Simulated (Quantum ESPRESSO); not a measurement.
## Si in Quantum ESPRESSO: the effect of functional

The system is Si.

```xyz
2
Lattice="0.0000 2.7219 2.7219 2.7219 0.0000 2.7219 2.7219 2.7219 0.0000" Properties=species:S:1:pos:R:3 pbc="T T T"
Si    2.7219    2.7219    2.7219
Si    4.0828    4.0828    4.0828
```

Alike in all runs:

- Program: Quantum ESPRESSO 7.5
- Task: phonons and Raman activities
- k mesh: 6 × 6 × 6, shifted
- Occupations: fermi-dirac, width 0.05 eV
- Spin: no spin polarisation

Each run relaxes the cell or the atoms first.

Task: One run gave: relaxed volume 20.44 Å³/atom; dielectric constant 13.08 mean; highest phonon frequency 503 cm⁻¹. Which functional did it use?
A. LDA
B. PBEsol
C. PBE

Result: C.

```csv
functional,potentials or basis,cutoff,relaxed volume (Å³/atom),dielectric constant (mean),highest phonon frequency (cm⁻¹)
LDA,PseudoDojo 0.4.1 SR LDA standard,435 eV,19.61,13.31,514
PBE,PseudoDojo 0.4.1 SR PBE standard,490 eV,20.44,13.08,503
PBEsol,PseudoDojo 0.4.1 SR PBEsol standard,490 eV,20.02,13.39,510
```

Cost: 3 timed runs behind this (inputs of 2 atoms) took 4 to 7.4 min of wall time each, on one thread of Intel Xeon Platinum 8488C (Sapphire Rapids). The hosts were shared with other jobs.
